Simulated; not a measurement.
# Cl₃H₃OSiTi: single points with varied inputs

Aim: run Cl₃H₃OSiTi under a spread of inputs, and see what each costs and gives.

Program: an electronic-structure code, Gaussian basis. Level of theory: the settings change from run to run. These are calculated values, not measurements.

### 1 The molecule

An earlier PBE0-D4 in a triple-zeta def2 set relaxation fixed the geometry.

SMILES `[SiH3][O][Ti]([Cl])([Cl])[Cl]`, 9 atoms, charge 0, spin multiplicity 1.

Atoms are counted from 1 here; the program's logs count them from 0.

Bond lengths: Si1–O2 1.659 Å, Si1–H7 1.482 Å, Si1–H8 1.482 Å, Si1–H9 1.482 Å, O2–Ti3 1.742 Å, Ti3–Cl4 2.180 Å, Ti3–Cl5 2.180 Å, Ti3–Cl6 2.180 Å. Angles: O2–Si1–H7 108.2°, O2–Si1–H8 108.2°, O2–Si1–H9 108.2°, H7–Si1–H8 110.7°, H7–Si1–H9 110.7°, H8–Si1–H9 110.7°, Si1–O2–Ti3 179.7°, O2–Ti3–Cl4 108.8°, O2–Ti3–Cl5 108.8°, O2–Ti3–Cl6 108.8°, Cl4–Ti3–Cl5 110.1°, Cl4–Ti3–Cl6 110.1°, Cl5–Ti3–Cl6 110.2°.

### 2 LC-wPBE/cc-pVTZ

Options: charge +1, multiplicity 2, restricted open-shell orbitals.

in.yaml

```yaml
crystal:
  periodic: [false, false, false]
  atoms:
    - {symbol: Si, position_ang: [0.255455, -1.466427, 0.976992]}
    - {symbol: O, position_ang: [0.023094, -0.099979, 0.065896]}
    - {symbol: Ti, position_ang: [-0.215446, 1.332578, -0.896629]}
    - {symbol: Cl, position_ang: [-1.650229, 0.886685, -2.475867]}
    - {symbol: Cl, position_ang: [1.695279, 1.920991, -1.765073]}
    - {symbol: Cl, position_ang: [-0.980167, 2.921123, 0.385224]}
    - {symbol: H, position_ang: [1.687356, -1.838464, 0.895201]}
    - {symbol: H, position_ang: [-0.598789, -2.542537, 0.422296]}
    - {symbol: H, position_ang: [-0.128052, -1.160269, 2.375058]}
basis:
  gaussian: {orbitals: cc-pVTZ}
total_charge: 1
magnetization: {spin_polarized: false, initial_magnetization: 1}
hamiltonian: {xc: {name: LC-wPBE}}
output: {forces: true}
```

On the command line:

```bash
$ dft run in.yaml --threads 4 --pin off --events-out ev --progress --plain --max-ram 11315MiB
```

Standard output, cut to the lines that bear on the results:

```text
Functional definition: LC-wPBE
  name "LC-wPBE"
  cite "Vydrov & Scuseria, J. Chem. Phys. 125, 234109 (2006) doi:10.1063/1.2409292"
  cite "Heyd & Scuseria, J. Chem. Phys. 120, 7274 (2004) doi:10.1063/1.1668634"
  cite "Ernzerhof & Perdew, J. Chem. Phys. 109, 3313 (1998) doi:10.1063/1.476928"
  cite "Perdew, Burke & Ernzerhof, Phys. Rev. Lett. 77, 3865 (1996) doi:10.1103/PhysRevLett.77.3865"
  parent pbe
[...]
1948 factors; their error is unknown
508 factors; integrals over basis functions are off by at most 2.9e-5 eV
[...]
mean field -70637.08788318 eV, -2595.8651001689 hartree, gradient 1.4e-7 eV, S^2 0.750000; 14 other end points of the search recorded, 0 dependent functions left out
[...]
reference -70637.08788319 eV, -2595.8651001692 hartree; 49, 48 occupied and 227, 228 virtual orbitals, 1948 factors
Total energy: -70637.08788319 eV, -2595.8651001692 hartree
Atom 0 at     0.255455    -1.466427     0.976992 Å, force     0.375868    -1.685513     1.239067 eV/Å
Atom 1 at     0.023094    -0.099979     0.065896 Å, force    -0.591883     2.439262    -1.862383 eV/Å
Atom 2 at    -0.215446     1.332578    -0.896629 Å, force     2.563675    -0.194297     3.293433 eV/Å
Atom 3 at    -1.650229     0.886685    -2.475867 Å, force    -1.446749    -0.273263    -1.678261 eV/Å
Atom 4 at     1.695279     1.920991    -1.765073 Å, force    -0.792900    -0.241251     0.018386 eV/Å
Atom 5 at    -0.980167     2.921123     0.385224 Å, force     0.014623    -0.545101    -0.628299 eV/Å
Atom 6 at     1.687356    -1.838464     0.895201 Å, force    -0.093946     0.162366    -0.108759 eV/Å
Atom 7 at    -0.598789    -2.542537     0.422296 Å, force    -0.008569     0.203285    -0.104558 eV/Å
Atom 8 at    -0.128052    -1.160269     2.375058 Å, force    -0.020118     0.134512    -0.168625 eV/Å
Dipole moment:    -0.402151    -0.262040    -0.381617 e Å
```

It took 4.1 min on 4 threads of Arm Neoverse V2, shared host; peak memory 1.8 GiB.

Largest force 4.178 eV/Å.

### 3 SPW92/x2c-TZVPPall

This run has charge -1, multiplicity 2, restricted open-shell orbitals, high accuracy.

in.yaml: that of step 2 with these lines changed.

```diff
@@ -13,6 +13,7 @@
 basis:
-  gaussian: {orbitals: cc-pVTZ}
-total_charge: 1
+  gaussian: {orbitals: x2c-TZVPPall}
+total_charge: -1
 magnetization: {spin_polarized: false, initial_magnetization: 1}
-hamiltonian: {xc: {name: LC-wPBE}}
+hamiltonian: {xc: {name: SPW92}}
+accuracy: high
 output: {forces: true}
```

Launched as before.

Standard output, cut to the lines that bear on the results:

```text
Functional definition: SPW92
  name "SPW92"
  cite "Dirac, Proc. Camb. Phil. Soc. 26, 376 (1930) doi:10.1017/S0305004100016108"
  cite "Slater, Phys. Rev. 81, 385 (1951) doi:10.1103/PhysRev.81.385"
  cite "Perdew & Wang, Phys. Rev. B 45, 13244 (1992) doi:10.1103/PhysRevB.45.13244"
[...]
5058 factors; integrals over basis functions are off by at most 5.1e-8 eV
[...]
mean field -70696.09239728 eV, -2598.0334760676 hartree, gradient 6.4e-8 eV, S^2 0.750000; 22 other end points of the search recorded, 0 dependent functions left out
[...]
reference -70696.09240186 eV, -2598.0334762357 hartree; 50, 49 occupied and 255, 256 virtual orbitals, 5058 factors
Total energy: -70696.09240186 eV, -2598.0334762357 hartree
Relativity: scalar
Atom 0 at     0.255455    -1.466427     0.976992 Å, force    -0.253938     1.862652    -1.260058 eV/Å
Atom 1 at     0.023094    -0.099979     0.065896 Å, force     0.695831    -2.976025     1.947248 eV/Å
Atom 2 at    -0.215446     1.332578    -0.896629 Å, force    -0.526345     0.744993    -0.400781 eV/Å
Atom 3 at    -1.650229     0.886685    -2.475867 Å, force    -0.837792    -0.182027    -0.984136 eV/Å
Atom 4 at     1.695279     1.920991    -1.765073 Å, force     1.293657     0.336881    -0.544116 eV/Å
Atom 5 at    -0.980167     2.921123     0.385224 Å, force    -0.443869     1.011743     0.692384 eV/Å
Atom 6 at     1.687356    -1.838464     0.895201 Å, force     0.254405    -0.243977     0.112163 eV/Å
Atom 7 at    -0.598789    -2.542537     0.422296 Å, force    -0.129109    -0.389226     0.060267 eV/Å
Atom 8 at    -0.128052    -1.160269     2.375058 Å, force    -0.052840    -0.165015     0.377028 eV/Å
Dipole moment:     0.045088    -0.581036     0.402864 e Å
```

Wall time 3.6 min (4 threads of Arm Neoverse V2, shared host); peak memory 2.8 GiB.

Largest force 3.624 eV/Å.

### 4 BHLYP/6-31G

in.yaml: that of step 3 with these lines changed.

```diff
@@ -13,7 +13,4 @@
 basis:
-  gaussian: {orbitals: x2c-TZVPPall}
-total_charge: -1
-magnetization: {spin_polarized: false, initial_magnetization: 1}
-hamiltonian: {xc: {name: SPW92}}
-accuracy: high
+  gaussian: {orbitals: 6-31G}
+hamiltonian: {xc: {name: BHLYP}}
 output: {forces: true}
```

Launched as before.

Standard output, cut to the lines that bear on the results:

```text
Functional definition: BHLYP
  name "BHLYP"
  cite "Becke, J. Chem. Phys. 98, 1372 (1993) doi:10.1063/1.464304"
  cite "Becke, Phys. Rev. A 38, 3098 (1988) doi:10.1103/PhysRevA.38.3098"
  cite "Lee, Yang & Parr, Phys. Rev. B 37, 785 (1988) doi:10.1103/PhysRevB.37.785"
[...]
1135 factors; integrals over basis functions are off by at most 1.7e-4 eV
[...]
mean field -70656.07194423 eV, -2596.5627515448 hartree, gradient 6.8e-5 eV, S^2 0.000000; 0 other end points of the search recorded, 0 dependent functions left out
[...]
reference -70656.07218281 eV, -2596.5627603124 hartree; 49, 49 occupied and 47, 47 virtual orbitals, 1135 factors
Total energy: -70656.07218281 eV, -2596.5627603124 hartree
Atom 0 at     0.255455    -1.466427     0.976992 Å, force     0.297917    -1.765563     1.180481 eV/Å
Atom 1 at     0.023094    -0.099979     0.065896 Å, force    -0.386767     2.306638    -1.545473 eV/Å
Atom 2 at    -0.215446     1.332578    -0.896629 Å, force     0.166792    -1.024582     0.689204 eV/Å
Atom 3 at    -1.650229     0.886685    -2.475867 Å, force    -0.421269    -0.115689    -0.469936 eV/Å
Atom 4 at     1.695279     1.920991    -1.765073 Å, force     0.555759     0.187454    -0.262001 eV/Å
Atom 5 at    -0.980167     2.921123     0.385224 Å, force    -0.224221     0.478551     0.363696 eV/Å
Atom 6 at     1.687356    -1.838464     0.895201 Å, force     0.079146    -0.021717    -0.003912 eV/Å
Atom 7 at    -0.598789    -2.542537     0.422296 Å, force    -0.046615    -0.060498    -0.029960 eV/Å
Atom 8 at    -0.128052    -1.160269     2.375058 Å, force    -0.020744     0.015406     0.077901 eV/Å
Dipole moment:     0.114725    -0.679177     0.454900 e Å
```

It took 3.2 s on 4 threads of Arm Neoverse V2, shared host; peak memory 0.27 GiB.

Largest force 2.803 eV/Å, dipole 3.96 D.

### 5 wB97X-V/aug-cc-pVDZ

This run has coordinates scaled by 0.92, density fitting with def2-universal-jkfit, high accuracy.

in.yaml

```yaml
crystal:
  periodic: [false, false, false]
  atoms:
    - {symbol: Si, position_ang: [0.235019, -1.349113, 0.898833]}
    - {symbol: O, position_ang: [0.021246, -0.091980, 0.060624]}
    - {symbol: Ti, position_ang: [-0.198210, 1.225971, -0.824898]}
    - {symbol: Cl, position_ang: [-1.518211, 0.815750, -2.277798]}
    - {symbol: Cl, position_ang: [1.559657, 1.767312, -1.623867]}
    - {symbol: Cl, position_ang: [-0.901753, 2.687433, 0.354406]}
    - {symbol: H, position_ang: [1.552367, -1.691387, 0.823585]}
    - {symbol: H, position_ang: [-0.550886, -2.339134, 0.388512]}
    - {symbol: H, position_ang: [-0.117808, -1.067448, 2.185053]}
basis:
  gaussian: {orbitals: aug-cc-pVDZ, fitting: {mean_field: def2-universal-jkfit}}
hamiltonian: {xc: {name: wB97X-V}}
accuracy: high
output: {forces: true}
```

Same command.

Standard output, cut to the lines that bear on the results:

```text
Functional definition: wB97X-V
  name "wB97X-V"
  cite "Mardirossian & Head-Gordon, Phys. Chem. Chem. Phys. 16, 9904 (2014) doi:10.1039/C3CP54374A"
  cite "Becke, J. Chem. Phys. 107, 8554 (1997) doi:10.1063/1.475007"
  cite "Vydrov & Van Voorhis, J. Chem. Phys. 133, 244103 (2010) doi:10.1063/1.3521275"
[...]
      + integral(e_c_pw_opposite_spin*poly(b97_u_opposite, cos0, cos1)) + vv10(b, c)
907 factors; integrals over basis functions are off by at most 2.7e-1 eV
907 factors; integrals over basis functions are off by at most 5.5e-3 eV
[...]
mean field -70652.22112876 eV, -2596.4212366865 hartree, gradient 3.1e-8 eV, S^2 0.000000; 0 other end points of the search recorded, 0 dependent functions left out
[...]
reference -70652.22112794 eV, -2596.4212366565 hartree; 49, 49 occupied and 168, 168 virtual orbitals, 907 factors
Total energy: -70652.22112794 eV, -2596.4212366565 hartree
Atom 0 at     0.235019    -1.349113     0.898833 Å, force     0.701075    -4.128504     2.753902 eV/Å
Atom 1 at     0.021246    -0.091980     0.060624 Å, force    -0.107949     0.513633    -0.312352 eV/Å
Atom 2 at    -0.198210     1.225971    -0.824898 Å, force    -0.400703     2.393573    -1.605512 eV/Å
Atom 3 at    -1.518211     0.815750    -2.277798 Å, force    -3.355402    -1.095060    -3.667447 eV/Å
Atom 4 at     1.559657     1.767312    -1.623867 Å, force     4.488244     1.331429    -2.000707 eV/Å
Atom 5 at    -0.901753     2.687433     0.354406 Å, force    -1.782848     3.675262     3.038065 eV/Å
Atom 6 at     1.552367    -1.691387     0.823585 Å, force     3.091780    -0.878077    -0.123766 eV/Å
Atom 7 at    -0.550886    -2.339134     0.388512 Å, force    -1.823065    -2.391787    -1.140437 eV/Å
Atom 8 at    -0.117808    -1.067448     2.185053 Å, force    -0.811133     0.579530     3.058254 eV/Å
Dipole moment:     0.058437    -0.347163     0.232834 e Å
```

It took 84 s on 4 threads of Arm Neoverse V2, shared host; peak memory 1.4 GiB.

Largest force 5.091 eV/Å, dipole 2.03 D.

### 6 wB97/def2-mTZVP

Options: charge +1, multiplicity 2, atoms shaken by 0.15 Å.

in.yaml

```yaml
crystal:
  periodic: [false, false, false]
  atoms:
    - {symbol: Si, position_ang: [0.110665, -1.360813, 1.540240]}
    - {symbol: O, position_ang: [-0.105012, 0.020406, -0.027026]}
    - {symbol: Ti, position_ang: [-0.316843, 1.405048, -1.076924]}
    - {symbol: Cl, position_ang: [-1.687682, 0.598670, -2.610673]}
    - {symbol: Cl, position_ang: [1.743209, 1.812667, -2.028220]}
    - {symbol: Cl, position_ang: [-1.113206, 2.653547, 0.363460]}
    - {symbol: H, position_ang: [1.403964, -1.847944, 0.637574]}
    - {symbol: H, position_ang: [-0.373516, -2.260754, 0.422323]}
    - {symbol: H, position_ang: [-0.433959, -1.222932, 2.453217]}
basis:
  gaussian: {orbitals: def2-mTZVP}
total_charge: 1
magnetization: {spin_polarized: true, initial_magnetization: 1}
hamiltonian: {xc: {name: wB97}}
```

Launched as before.

Standard output, cut to the lines that bear on the results:

```text
Functional definition: wB97
  name "wB97"
  cite "Chai & Head-Gordon, J. Chem. Phys. 128, 084106 (2008) doi:10.1063/1.2834918"
  cite "Becke, J. Chem. Phys. 107, 8554 (1997) doi:10.1063/1.475007"
[...]
  # The coefficients of nought are those of the uniform gas.
[...]
      + integral(e_c_pw_opposite_spin*poly(b97_u_opposite, 1, cos1, cos2, cos3, cos4))
1527 factors; their error is unknown
517 factors; integrals over basis functions are off by at most 1.2e-5 eV
[...]
mean field -70648.49771446 eV, -2596.2844037346 hartree, gradient 3.6e-6 eV, S^2 0.786590; 6 other end points of the search recorded, 0 dependent functions left out
reference -70648.49769978 eV, -2596.2844031951 hartree; 49, 48 occupied and 105, 106 virtual orbitals, 1527 factors
Total energy: -70648.49769978 eV, -2596.2844031951 hartree
```

Wall time 67 s (4 threads of Arm Neoverse V2, shared host); peak memory 1 GiB.

⟨S²⟩ 0.787.

### 7 PBE-QIDH/pcseg-2

Options: atoms shaken by 0.15 Å.

in.yaml

```yaml
crystal:
  periodic: [false, false, false]
  atoms:
    - {symbol: Si, position_ang: [-0.078875, -1.405028, 1.022192]}
    - {symbol: O, position_ang: [0.039486, 0.122634, -0.133992]}
    - {symbol: Ti, position_ang: [-0.077391, 1.260162, -0.944122]}
    - {symbol: Cl, position_ang: [-1.155862, 0.957484, -2.407507]}
    - {symbol: Cl, position_ang: [1.740847, 1.827621, -1.534938]}
    - {symbol: Cl, position_ang: [-1.157778, 3.083568, 0.091005]}
    - {symbol: H, position_ang: [1.752017, -1.742000, 1.074286]}
    - {symbol: H, position_ang: [-0.586178, -2.489281, 0.276347]}
    - {symbol: H, position_ang: [-0.141221, -1.303029, 2.166790]}
basis:
  gaussian: {orbitals: pcseg-2}
hamiltonian: {xc: {name: PBE-QIDH}}
output: {forces: true}
```

Same command.

Standard output, cut to the lines that bear on the results:

```text
Functional definition: PBE-QIDH
  name "PBE-QIDH"
  cite "Brémond, Sancho-García, Pérez-Jiménez & Adamo, J. Chem. Phys. 141, 031101 (2014) doi:10.1063/1.4890314"
  cite "Perdew, Burke & Ernzerhof, Phys. Rev. Lett. 77, 3865 (1996) doi:10.1103/PhysRevLett.77.3865"
[...]
1755 factors; integrals over basis functions are off by at most 1.2e-3 eV
[...]
mean field -70608.31466175 eV, -2594.8077037846 hartree, gradient 5.7e-6 eV, S^2 0.000000; 0 other end points of the search recorded, 0 dependent functions left out
26 core orbitals not correlated: weight in the atoms' cores, before any rotation towards them, 1.000 or more for the frozen orbitals, at most 0.000 for the correlated occupied ones
reference -70608.31467838 eV, -2594.8077043960 hartree; 23, 23 occupied and 215, 215 virtual orbitals, 1755 factors
second order -42.19680975 eV of doubles, -0.00000000 eV of singles
[...]
Total energy: -70622.38028163 eV, -2595.3246057813 hartree
Atom 0 at    -0.078875    -1.405028     1.022192 Å, force     7.241143     0.161053   -13.852544 eV/Å
Atom 1 at     0.039486     0.122634    -0.133992 Å, force     0.910177   -22.746057    16.756310 eV/Å
Atom 2 at    -0.077391     1.260162    -0.944122 Å, force    -0.034412    22.789322    -2.717818 eV/Å
Atom 3 at    -1.155862     0.957484    -2.407507 Å, force    -7.470920    -2.649940   -10.205376 eV/Å
Atom 4 at     1.740847     1.827621    -1.534938 Å, force     5.254671     1.418010    -1.635401 eV/Å
Atom 5 at    -1.157778     3.083568     0.091005 Å, force     0.510536    -0.991705    -0.098927 eV/Å
Atom 6 at     1.752017    -1.742000     1.074286 Å, force    -3.243567     0.543811    -0.346599 eV/Å
Atom 7 at    -0.586178    -2.489281     0.276347 Å, force    -1.078342    -0.508455    -0.579585 eV/Å
Atom 8 at    -0.141221    -1.303029     2.166790 Å, force    -2.089286     1.983961    12.679939 eV/Å
Dipole moment:    -0.176954    -1.486237     0.524536 e Å
```

Wall time 31 s (4 threads of Arm Neoverse V2, shared host); peak memory 0.96 GiB.

Largest force 28.266 eV/Å, dipole 7.62 D.

### 8 wB97X-V/def2-SVP

This run has coordinates scaled by 1.25, high accuracy.

in.yaml

```yaml
crystal:
  periodic: [false, false, false]
  atoms:
    - {symbol: Si, position_ang: [0.319319, -1.833034, 1.221241]}
    - {symbol: O, position_ang: [0.028867, -0.124973, 0.082370]}
    - {symbol: Ti, position_ang: [-0.269308, 1.665722, -1.120786]}
    - {symbol: Cl, position_ang: [-2.062786, 1.108356, -3.094834]}
    - {symbol: Cl, position_ang: [2.119099, 2.401239, -2.206341]}
    - {symbol: Cl, position_ang: [-1.225209, 3.651404, 0.481530]}
    - {symbol: H, position_ang: [2.109195, -2.298080, 1.119002]}
    - {symbol: H, position_ang: [-0.748486, -3.178172, 0.527870]}
    - {symbol: H, position_ang: [-0.160065, -1.450337, 2.968822]}
basis:
  gaussian: {orbitals: def2-SVP}
hamiltonian: {xc: {name: wB97X-V}}
accuracy: high
```

The command is unchanged.

Standard output, cut to the lines that bear on the results:

```text
Functional definition: wB97X-V
  name "wB97X-V"
  cite "Mardirossian & Head-Gordon, Phys. Chem. Chem. Phys. 16, 9904 (2014) doi:10.1039/C3CP54374A"
  cite "Becke, J. Chem. Phys. 107, 8554 (1997) doi:10.1063/1.475007"
  cite "Vydrov & Van Voorhis, J. Chem. Phys. 133, 244103 (2010) doi:10.1063/1.3521275"
[...]
      + integral(e_c_pw_opposite_spin*poly(b97_u_opposite, cos0, cos1)) + vv10(b, c)
2691 factors; integrals over basis functions are off by at most 5.4e-8 eV
584 factors; integrals over basis functions are off by at most 1.8e-9 eV
[...]
mean field -70624.49922709 eV, -2595.4024755904 hartree, gradient 5.2e-8 eV, S^2 0.000000; 0 other end points of the search recorded, 0 dependent functions left out
reference -70624.49922666 eV, -2595.4024755748 hartree; 49, 49 occupied and 83, 83 virtual orbitals, 2691 factors
Total energy: -70624.49922666 eV, -2595.4024755748 hartree
```

Wall time 44 s (4 threads of Arm Neoverse V2, shared host); peak memory 1.1 GiB.

### 9 All runs side by side

| level | charge | multiplicity | geometry | functions | energy (eV) | time |
| --- | --- | --- | --- | --- | --- | --- |
| LC-wPBE/cc-pVTZ | 1 | 2 | relaxed | 276 | -70637.088 | 4.1 min |
| SPW92/x2c-TZVPPall | -1 | 2 | relaxed | 305 | -70696.092 | 3.6 min |
| BHLYP/6-31G | 0 | 1 | relaxed | 96 | -70656.072 | 3.2 s |
| wB97X-V/aug-cc-pVDZ | 0 | 1 | scaled | 217 | -70652.221 | 84 s |
| wB97/def2-mTZVP | 1 | 2 | shaken | 154 | -70648.498 | 67 s |
| PBE-QIDH/pcseg-2 | 0 | 1 | shaken | 264 | -70622.380 | 31 s |
| wB97X-V/def2-SVP | 0 | 1 | scaled | 132 | -70624.499 | 44 s |

### 10 Results

```
quantity                     value
    runs                         7
quickest        BHLYP/6-31G, 3.2 s
 slowest  LC-wPBE/cc-pVTZ, 4.1 min
```

In words: The runs differ in state or geometry as well as level, so their energies can't be set against each other. LC-wPBE/cc-pVTZ took 76 times as long as BHLYP/6-31G. The jobs differ in tasks and options as well as level. At the PBE0-D4/def2-TZVP geometry and in the same state, the sound runs without point charges leave forces up to 2.80 eV/Å (BHLYP/6-31G), against 28.3 eV/Å where the atoms were moved.
